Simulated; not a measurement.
# HBrCl (doublet): correlated methods under varied settings at distance Cl1–H2 along a hydrogen transfer = 1.378 Å

What do other methods and options give for HBrCl (doublet) at this geometry, and how long do they take?

Computed with an electronic-structure code, Gaussian basis. Level: the settings change from run to run.

15 further runs of the same task are left out: 14 that didn't finish, 1 set aside as unsound or not needed.

## Step 1: What is computed

The geometry derives from fragments relaxed apart (PBE0/def2-TZVP) and kept rigid, so it is no stationary point. A hydrogen atom is moved between rigid fragments. No spin-orbit coupling is included. The filled d shell of Br may be among the frozen orbitals whatever the setting's name suggests; the logs give the count.

3 atoms, charge 0, spin multiplicity 2.

Atoms are counted from 1 here; the program's logs count them from 0.

Bond lengths: Cl1–H2 1.378 Å, H2–Br3 1.779 Å. Angles: Cl1–H2–Br3 180.0°.

## Step 2: BCCD on UHF/cc-pVDZ

Input file in.yaml:

```yaml
crystal:
  periodic: [false, false, false]
  atoms:
    - {symbol: Cl, position_ang: [0.000000, 0.000000, -1.511667]}
    - {symbol: H, position_ang: [0.000000, 0.000000, -0.133667]}
    - {symbol: Br, position_ang: [0.000000, 0.000000, 1.645333]}
basis:
  gaussian: {orbitals: cc-pVDZ}
magnetization: {spin_polarized: true, initial_magnetization: 1}
correlation: {method: bccd, electrons: outside_noble_gas, diis_vectors: 12}
accuracy: high
scf: {lower_state_search: off}
```

The run is started by

```console
dft run in.yaml --threads 1 --pin off --events-out ev --progress --plain --max-ram 2393MiB
```

Log:

```text
Functional definition: HF
  name "HF"
  cite "Fock, Z. Phys. 61, 126 (1930) doi:10.1007/BF01340294"
  parent pbe
  exchange = exact_x
  correlation = 0
these checks for a lower state are left out or cut short: stability, starts, cluster_reference, orbital_swaps, neighbouring_geometries, increment
939 factors; integrals over basis functions are off by at most 4.6e-9 eV
mean field evaluation 1: about -82515.6478 eV, gradient 8.9e0 eV
mean field evaluation 2: about -82515.6515 eV, gradient 8.9e0 eV
mean field evaluation 4: about -82516.4449 eV, gradient 1.4e0 eV
mean field evaluation 8: about -82516.4810 eV, gradient 6.7e-4 eV
mean field -82516.48101366 eV, -3032.4247455722 hartree, gradient 2.5e-8 eV, S^2 0.775043; 0 other end points of the search recorded, 0 dependent functions left out
19 core orbitals not correlated: weight in the atoms' cores, before any rotation towards them, 1.000 or more for the frozen orbitals, at most 0.000 for the correlated occupied ones
reference -82516.48101366 eV, -3032.4247455722 hartree; 8, 7 occupied and 23, 24 virtual orbitals, 939 factors
second order -6.81215932 eV of doubles, -0.00000000 eV of singles
cycle   1  -7.44416140 eV  change   -6.3e-1 eV  update   5.2e-2
cycle   2  -7.61470449 eV  change   -1.7e-1 eV  update   1.9e-2
cycle   3  -7.63015944 eV  change   -1.5e-2 eV  update   7.6e-3
cycle   4  -7.62747854 eV  change    2.7e-3 eV  update   3.2e-3
cycle   5  -7.62641832 eV  change    1.1e-3 eV  update   1.3e-3
cycle   6  -7.62634135 eV  change    7.7e-5 eV  update   5.2e-4
cycle   7  -7.62640046 eV  change   -5.9e-5 eV  update   2.9e-4
cycle   8  -7.62641051 eV  change   -1.0e-5 eV  update   7.9e-5
cycle   9  -7.62640210 eV  change    8.4e-6 eV  update   2.0e-5
cycle  10  -7.62640130 eV  change    8.0e-7 eV  update   4.9e-6
cycle  11  -7.62640178 eV  change   -4.8e-7 eV  update   1.5e-6
cycle  12  -7.62640160 eV  change    1.8e-7 eV  update   5.3e-7
cycle  13  -7.62640148 eV  change    1.2e-7 eV  update   1.5e-7
cycle  14  -7.62640157 eV  change   -8.8e-8 eV  update   4.7e-8
cycle  15  -7.62640158 eV  change   -1.4e-8 eV  update   2.1e-8
cycle  16  -7.62640157 eV  change    1.5e-8 eV  update   1.3e-8
cycle  17  -7.62640122 eV  change    3.5e-7 eV  update   6.9e-8
cycle  18  -7.62640118 eV  change    4.6e-8 eV  update   1.9e-8
cycle  19  -7.62640116 eV  change    1.6e-8 eV  update   5.2e-9
cycle  20  -7.62640116 eV  change    3.6e-9 eV  update   1.7e-9
cycle  21  -7.62640116 eV  change   3.7e-10 eV  update  5.6e-10
Total energy: -82524.10741481 eV, -3032.7050106453 hartree
Checks for a lower state left out: stability, starts, cluster_reference, orbital_swaps, neighbouring_geometries, increment
```

Run time: 2.8 s. Hardware: 1 thread of Arm Neoverse V1, shared host.

From the report: ⟨S²⟩ of the determinant 0.775 (pure doublet: 0.75); correlation -7.6264 eV; largest double amplitude 0.06.

## Step 3: HF/def2-SVP

Input file in.yaml:

```yaml
crystal:
  periodic: [false, false, false]
  atoms:
    - {symbol: Cl, position_ang: [0.000000, 0.000000, -1.511667]}
    - {symbol: H, position_ang: [0.000000, 0.000000, -0.133667]}
    - {symbol: Br, position_ang: [0.000000, 0.000000, 1.645333]}
basis:
  gaussian: {orbitals: def2-SVP}
magnetization: {spin_polarized: true, initial_magnetization: 1}
hamiltonian: {xc: hf}
output: {orbitals: {seedname: orbitals}}
```

The command is unchanged.

Log:

```text
Functional definition: HF
  name "HF"
  cite "Fock, Z. Phys. 61, 126 (1930) doi:10.1007/BF01340294"
  parent pbe
  exchange = exact_x
  correlation = 0
516 factors; integrals over basis functions are off by at most 1.8e-3 eV
mean field evaluation 1: about -82503.7461 eV, gradient 8.9e0 eV
mean field evaluation 2: about -82503.7523 eV, gradient 8.9e0 eV
mean field evaluation 4: about -82504.5425 eV, gradient 1.5e0 eV
mean field evaluation 8: about -82504.5783 eV, gradient 7.5e-4 eV
mean field evaluation 16: about -82503.3819 eV, gradient 8.3e0 eV
mean field evaluation 32: about -82504.3415 eV, gradient 3.9e0 eV
mean field evaluation 64: about -82503.5678 eV, gradient 9.8e0 eV
mean field -82504.57825607 eV, -3031.9873272989 hartree, gradient 7.5e-6 eV, S^2 0.775891; 1 other end points of the search recorded, 0 dependent functions left out
reference -82504.57825607 eV, -3031.9873272989 hartree; 27, 26 occupied and 28, 29 virtual orbitals, 516 factors
Total energy: -82504.57825607 eV, -3031.9873272989 hartree
```

Run time: 1.6 s. Hardware: 1 thread of Arm Neoverse V1, shared host.

From the report: ⟨S²⟩ of the determinant 0.776 (pure doublet: 0.75).

## Step 4: BCCD(T) on UHF/cc-pVDZ

in.yaml, as its differences from that of step 3:

```diff
@@ -7,5 +7,6 @@
 basis:
-  gaussian: {orbitals: def2-SVP}
+  gaussian: {orbitals: cc-pVDZ}
 magnetization: {spin_polarized: true, initial_magnetization: 1}
-hamiltonian: {xc: hf}
-output: {orbitals: {seedname: orbitals}}
+correlation: {method: bccd_t, electrons: outside_noble_gas, diis_vectors: 2}
+scf: {lower_state_search: off}
+output: {forces: true}
```

The command is unchanged.

Log:

```text
Functional definition: HF
  name "HF"
  cite "Fock, Z. Phys. 61, 126 (1930) doi:10.1007/BF01340294"
  parent pbe
  exchange = exact_x
  correlation = 0
these checks for a lower state are left out or cut short: starts, cluster_reference, orbital_swaps, neighbouring_geometries, increment
557 factors; integrals over basis functions are off by at most 1.9e-3 eV
mean field evaluation 1: about -82515.6506 eV, gradient 8.9e0 eV
mean field evaluation 2: about -82515.6519 eV, gradient 8.9e0 eV
mean field evaluation 4: about -82516.4451 eV, gradient 1.4e0 eV
mean field evaluation 8: about -82516.4810 eV, gradient 6.7e-4 eV
mean field -82516.48098532 eV, -3032.4247445309 hartree, gradient 2.9e-6 eV, S^2 0.775043; 0 other end points of the search recorded, 0 dependent functions left out
19 core orbitals not correlated: weight in the atoms' cores, before any rotation towards them, 1.000 or more for the frozen orbitals, at most 0.000 for the correlated occupied ones
reference -82516.48098532 eV, -3032.4247445309 hartree; 8, 7 occupied and 23, 24 virtual orbitals, 557 factors
second order -6.81213605 eV of doubles, -0.00000000 eV of singles
cycle   1  -7.44414199 eV  change   -6.3e-1 eV  update   5.2e-2
cycle   2  -7.61468241 eV  change   -1.7e-1 eV  update   1.9e-2
cycle   3  -7.63013651 eV  change   -1.5e-2 eV  update   7.6e-3
cycle   4  -7.62932076 eV  change    8.2e-4 eV  update   3.2e-3
cycle   5  -7.62843178 eV  change    8.9e-4 eV  update   1.6e-3
cycle   6  -7.62718079 eV  change    1.3e-3 eV  update   6.3e-4
cycle   7  -7.62644129 eV  change    7.4e-4 eV  update   3.9e-4
cycle   8  -7.62636114 eV  change    8.0e-5 eV  update   1.9e-4
cycle   9  -7.62634584 eV  change    1.5e-5 eV  update   1.1e-4
cycle  10  -7.62637155 eV  change   -2.6e-5 eV  update   4.6e-5
cycle  11  -7.62638217 eV  change   -1.1e-5 eV  update   2.5e-5
cycle  12  -7.62638490 eV  change   -2.7e-6 eV  update   1.6e-5
cycle  13  -7.62638082 eV  change    4.1e-6 eV  update   8.7e-6
cycle  14  -7.62637878 eV  change    2.0e-6 eV  update   6.1e-6
cycle  15  -7.62637772 eV  change    1.1e-6 eV  update   2.9e-6
cycle  16  -7.62637807 eV  change   -3.5e-7 eV  update   1.6e-6
cycle  17  -7.62637837 eV  change   -3.0e-7 eV  update   7.8e-7
cycle  18  -7.62637866 eV  change   -2.9e-7 eV  update   4.1e-7
cycle  19  -7.62637875 eV  change   -9.0e-8 eV  update   2.6e-7
cycle  20  -7.62637885 eV  change   -9.8e-8 eV  update   1.7e-7
cycle  21  -7.62637892 eV  change   -7.4e-8 eV  update   1.2e-7
cycle  22  -7.62637895 eV  change   -2.4e-8 eV  update   5.6e-8
perturbative correction -0.13140715 eV, -0.0048291239 hartree
the calculation of the forces begins
Total energy: -82524.23877142 eV, -3032.7098379117 hartree
Atom 0 at     0.000000     0.000000    -1.511667 Å, force     0.000000    -0.000000     0.568067 eV/Å
Atom 1 at     0.000000     0.000000    -0.133667 Å, force    -0.000000     0.000000    -1.522714 eV/Å
Atom 2 at     0.000000     0.000000     1.645333 Å, force     0.000000    -0.000000     0.954646 eV/Å
Dipole moment:    -0.000000     0.000000     0.223010 e Å
Checks for a lower state left out: starts, cluster_reference, orbital_swaps, neighbouring_geometries, increment
```

Wall time 5.5 s (1 thread of Arm Neoverse V1, shared host).

From the report: ⟨S²⟩ of the determinant 0.775 (pure doublet: 0.75); correlation -7.7578 eV; largest double amplitude 0.06.

## Step 5: HF/cc-pVDZ

Input file in.yaml:

```yaml
crystal:
  periodic: [false, false, false]
  atoms:
    - {symbol: Cl, position_ang: [0.000000, 0.000000, -1.511667]}
    - {symbol: H, position_ang: [0.000000, 0.000000, -0.133667]}
    - {symbol: Br, position_ang: [0.000000, 0.000000, 1.645333]}
basis:
  gaussian: {orbitals: cc-pVDZ}
magnetization: {spin_polarized: false, initial_magnetization: 1}
hamiltonian: {xc: hf}
output: {forces: true, orbitals: {seedname: orbitals}}
```

Same command.

Log:

```text
Functional definition: HF
  name "HF"
  cite "Fock, Z. Phys. 61, 126 (1930) doi:10.1007/BF01340294"
  parent pbe
  exchange = exact_x
  correlation = 0
557 factors; integrals over basis functions are off by at most 1.9e-3 eV
mean field evaluation 1: about -82515.6300 eV, gradient 1.1e1 eV
mean field evaluation 2: about -82515.6312 eV, gradient 1.1e1 eV
mean field evaluation 4: about -82516.2821 eV, gradient 1.5e0 eV
mean field evaluation 8: about -82516.3130 eV, gradient 4.8e-4 eV
mean field evaluation 16: about -82491.2022 eV, gradient 2.4e1 eV
mean field evaluation 32: about -82514.3174 eV, gradient 6.1e0 eV
mean field evaluation 64: about -82514.0756 eV, gradient 4.8e0 eV
mean field -82516.35224933 eV, -3032.4200135704 hartree, gradient 1.1e-6 eV, S^2 0.750000; 2 other end points of the search recorded, 0 dependent functions left out
the calculation of the forces begins
reference -82516.35224933 eV, -3032.4200135704 hartree; 27, 26 occupied and 23, 24 virtual orbitals, 557 factors
Total energy: -82516.35224933 eV, -3032.4200135704 hartree
Atom 0 at     0.000000     0.000000    -1.511667 Å, force     0.000000    -0.000000     0.695470 eV/Å
Atom 1 at     0.000000     0.000000    -0.133667 Å, force    -0.000000     0.000000    -3.443462 eV/Å
Atom 2 at     0.000000     0.000000     1.645333 Å, force     0.000000    -0.000000     2.747992 eV/Å
Dipole moment:    -0.000000    -0.000000     0.719951 e Å
```

Run time: 2 s. Hardware: 1 thread of Arm Neoverse V1, shared host.

[end of part 1 of 2]
